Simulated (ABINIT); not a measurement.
Input of an ABINIT 10.8.3 (patched build) run:

The input run.abi:

```
pp_dirpath "./"
pseudos "W.upf, C.upf"

acell 3*1.0 Angstrom
rprim
     0.0000000000     2.1926840000     2.1926840000
     2.1926840000     0.0000000000     2.1926840000
     2.1926840000     2.1926840000     0.0000000000
ntypat 2
znucl 74 6
natom 2
typat 1 2
chkprim 0
chksymtnons 0
tolsym 1.0e-6
xred
            0.0            0.0            0.0
            1/2            1/2            1/2

ecut 41.0
ecutsm 0.5

kptopt 1
ngkpt 8 8 8
nshiftk 1
shiftk 0.0 0.0 0.0

ixc -116133

nband 13
occopt 3
tsmear 0.05 eV

nstep 80
tolvrs 1.0e-12

iomode 3
prteig 0
prtebands 0
prtwf 0
prtden 0

ionmov 2
optcell 2
ntime 50
tolmxf 2.0e-5
dilatmx 1.08
```

Potentials or basis: PseudoDojo NC SR PBEsol v0.4.1 standard.

The run is started by

```bash
$ mpirun --bind-to none -np 4 abinit run.abi > log 2>&1
```

Question: What does it give for the relaxed volume?

Answer: 10.28 Å³/atom.

Question: Estimate the band gap on the k mesh.

Answer: None (metal or under the smearing width).

Final structure:
```
W C
1.0
     0.00000    2.17432    2.17432
     2.17432    0.00000    2.17432
     2.17432    2.17432    0.00000
W C
1 1
Direct
  0.00000 0.00000 0.00000
  0.50000 0.50000 0.50000
```

Spin-orbit coupling is left out, which matters for the levels of W.

Cost: the PBEsol cell relaxation behind this (2 atoms in its input) took 30 s (wall time) on 4 MPI ranks of Intel Xeon Platinum 8488C (Sapphire Rapids). The host was shared with other jobs, which can slow a run.
